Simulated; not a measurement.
# AuC (doublet): one geometry, many settings at distance Au1–C2 = 2.061 Å

Aim: run AuC (doublet) at one geometry under a spread of methods and options, and see what each costs and gives.

Computed with an electronic-structure code, Gaussian basis. Level: the settings change from run to run.

18 further runs of the same task are left out: 15 that didn't finish, 3 set aside as unsound or not needed.

**1. What is computed**

The geometry derives from a PBE0/def2-TZVP stationary point (not a proven minimum). One bond is set to the value named and the two fragments are kept rigid. No spin-orbit coupling is included. Elements past krypton take def2 core potentials.

2 atoms, charge 0, spin multiplicity 2.

Atoms are counted from 1 here; the program's logs count them from 0.

Bond lengths: Au1–C2 2.061 Å.

**2. BCCD(T) on ROHF/def2-SVP**

File in.yaml:

```yaml
crystal:
  periodic: [false, false, false]
  atoms:
    - {symbol: Au, position_ang: [0.000000, 0.000000, 0.000000]}
    - {symbol: C, position_ang: [0.000000, 0.000000, 2.061000]}
basis:
  gaussian: {orbitals: def2-SVP}
magnetization: {spin_polarized: false, initial_magnetization: 1}
correlation: {method: bccd_t, electrons: outside_noble_gas}
scf: {lower_state_search: off}
```

Launch:

```sh
$ dft run in.yaml --threads 1 --pin off --events-out ev --progress --plain --max-ram 2393MiB
```

Log, cut to the lines that bear on the results:

```text
Functional definition: HF
  name "HF"
  cite "Fock, Z. Phys. 61, 126 (1930) doi:10.1007/BF01340294"
  parent pbe
[...]
470 factors; integrals over basis functions are off by at most 1.4e-3 eV
[...]
mean field -4692.08528839 eV, -172.4309539385 hartree, gradient 6.5e-6 eV, S^2 0.750000; 0 other end points of the search recorded, 0 dependent functions left out
5 core orbitals not correlated: weight in the atoms' cores, before any rotation towards them, 1.000 or more for the frozen orbitals, at most 0.000 for the correlated occupied ones
reference -4692.08528839 eV, -172.4309539385 hartree; 8, 7 occupied and 33, 34 virtual orbitals, 470 factors
second order -10.03197988 eV of doubles, -0.06796818 eV of singles
cycle   1  -9.64898767 eV  change    4.5e-1 eV  update   1.5e-1
[...]
cycle  16  -10.14360307 eV  change    3.3e-6 eV  update   8.8e-6
perturbative correction -0.48872881 eV, -0.0179604524 hartree
Total energy: -4702.71762027 eV, -172.8216849283 hartree
Checks for a lower state left out: stability, starts, cluster_reference, orbital_swaps, neighbouring_geometries, increment
```

Run time: 2.6 s. Hardware: 1 thread of Intel Xeon Platinum 8259CL at 2.50GHz, shared host.

From the report: correlation -10.6323 eV; largest double amplitude 0.10.

**3. BCCD/def2-SVP**

in.yaml: that of step 2 with these lines changed.

```diff
@@ -8,3 +8,5 @@
 magnetization: {spin_polarized: false, initial_magnetization: 1}
-correlation: {method: bccd_t, electrons: outside_noble_gas}
-scf: {lower_state_search: off}
+hamiltonian: {xc: {name: r2SCAN}}
+correlation: {method: bccd, electrons: outside_noble_gas}
+scf: {lower_state_search: full}
+output: {forces: true}
```

Same command.

Log, cut to the lines that bear on the results:

```text
Functional definition: r2SCAN
  name "r2SCAN"
  cite "Furness, Kaplan, Ning, Perdew & Sun, J. Phys. Chem. Lett. 11, 8208 (2020) doi:10.1021/acs.jpclett.0c02405"
  cite "Furness, Kaplan, Ning, Perdew & Sun, J. Phys. Chem. Lett. 11, 9248 (2020) doi:10.1021/acs.jpclett.0c03077"
  parent r2scan
[...]
470 factors; integrals over basis functions are off by at most 1.4e-3 eV
[...]
mean field -4725.04304210 eV, -173.6421290478 hartree, gradient 2.8e-6 eV, S^2 0.750000; 9 other end points of the search recorded, 0 dependent functions left out
[...]
unrestricted determinant -4692.40083000 eV, -172.4425498790 hartree, S^2 1.3406
5 core orbitals not correlated: weight in the atoms' cores, before any rotation towards them, 1.000 or more for the frozen orbitals, at most 0.000 for the correlated occupied ones
reference -4691.12435005 eV, -172.3956401061 hartree; 8, 7 occupied and 33, 34 virtual orbitals, 470 factors
second order -11.62378056 eV of doubles, -0.54955681 eV of singles
cycle   1  -10.22704849 eV  change     1.9e0 eV  update   2.0e-1
[...]
cycle  19  -11.05973149 eV  change    1.3e-6 eV  update   7.0e-7
WARN: the results are in doubt because among natural orbitals full CI differs from the method by -0.091 eV
[...]
Total energy: -4702.18408154 eV, -172.8020777417 hartree
Atom 0 at     0.000000     0.000000     0.000000 Å, force    -0.000000    -0.000000     1.935991 eV/Å
Atom 1 at     0.000000     0.000000     2.061000 Å, force    -0.000000    -0.000000    -1.935991 eV/Å
Dipole moment:    -0.000000     0.000000    -0.260387 e Å
In doubt: among natural orbitals full CI differs from the method by -0.091 eV
```

It took 19 s on 1 thread of Intel Xeon Platinum 8259CL at 2.50GHz, shared host; peak memory 0.26 GiB.

From the report: correlation -11.0597 eV; largest double amplitude 0.10. Mind the lines of doubt at the end of the log.

**4. CCSD(T)/def2-SVP**

File in.yaml:

```yaml
crystal:
  periodic: [false, false, false]
  atoms:
    - {symbol: Au, position_ang: [0.000000, 0.000000, 0.000000]}
    - {symbol: C, position_ang: [0.000000, 0.000000, 2.061000]}
basis:
  gaussian: {orbitals: def2-SVP}
magnetization: {spin_polarized: false, initial_magnetization: 1}
hamiltonian: {xc: {name: r2SCAN}, pseudopotentials: {relativity: scalar}}
correlation: {method: ccsd_t, electrons: all}
scf: {omitted_lower_state_checks: [cluster_reference]}
```

Same command.

Log, cut to the lines that bear on the results:

```text
Functional definition: r2SCAN
  name "r2SCAN"
  cite "Furness, Kaplan, Ning, Perdew & Sun, J. Phys. Chem. Lett. 11, 8208 (2020) doi:10.1021/acs.jpclett.0c02405"
  cite "Furness, Kaplan, Ning, Perdew & Sun, J. Phys. Chem. Lett. 11, 9248 (2020) doi:10.1021/acs.jpclett.0c03077"
  parent r2scan
[...]
470 factors; integrals over basis functions are off by at most 1.4e-3 eV
[...]
mean field -4725.43365482 eV, -173.6564838006 hartree, gradient 2.8e-6 eV, S^2 0.750000; 2 other end points of the search recorded, 0 dependent functions left out
reference -4691.51537559 eV, -172.4100100297 hartree; 13, 12 occupied and 33, 34 virtual orbitals, 470 factors
second order -14.13288736 eV of doubles, -0.64809655 eV of singles
cycle   1  -11.92125372 eV  change     2.9e0 eV  update   2.3e-1
[...]
cycle  13  -13.09225098 eV  change    3.1e-5 eV  update   1.4e-5
perturbative correction -0.65143672 eV, -0.0239398579 hartree
Total energy: -4705.25906329 eV, -172.9150812369 hartree
Relativity: scalar
Checks for a lower state left out: cluster_reference
```

Run time: 12 s. Hardware: 1 thread of Intel Xeon Platinum 8259CL at 2.50GHz, shared host.

From the report: correlation -13.7437 eV; T1 0.015; largest double amplitude 0.10. The orbitals are Kohn-Sham ones, so correlation energy and T1 don't compare with those on Hartree-Fock orbitals.

**5. All runs side by side**

 † marks a result that the program doubts.

```csv
level,correlated,functions,energy (eV),time
BCCD(T) on ROHF/def2-SVP,outside noble gas,46,-4702.7176,2.6 s
BCCD/def2-SVP (on r2SCAN orbitals) †,outside noble gas,46,-4702.1841,19 s
"CCSD(T)/def2-SVP (on r2SCAN orbitals, relativity set)",all,46,-4705.2591,12 s
```

**6. What came out**

| quantity | value |
| --- | --- |
| runs | 3 |
| quickest | BCCD(T) on ROHF/def2-SVP, 2.6 s |
| slowest | BCCD/def2-SVP (on r2SCAN orbitals) †, 19 s |

Total energies in different bases, with other cores or another treatment of relativity can't be set against each other. BCCD/def2-SVP (on r2SCAN orbitals) † took 7 times as long as BCCD(T) on ROHF/def2-SVP; the jobs differ in more than the method.
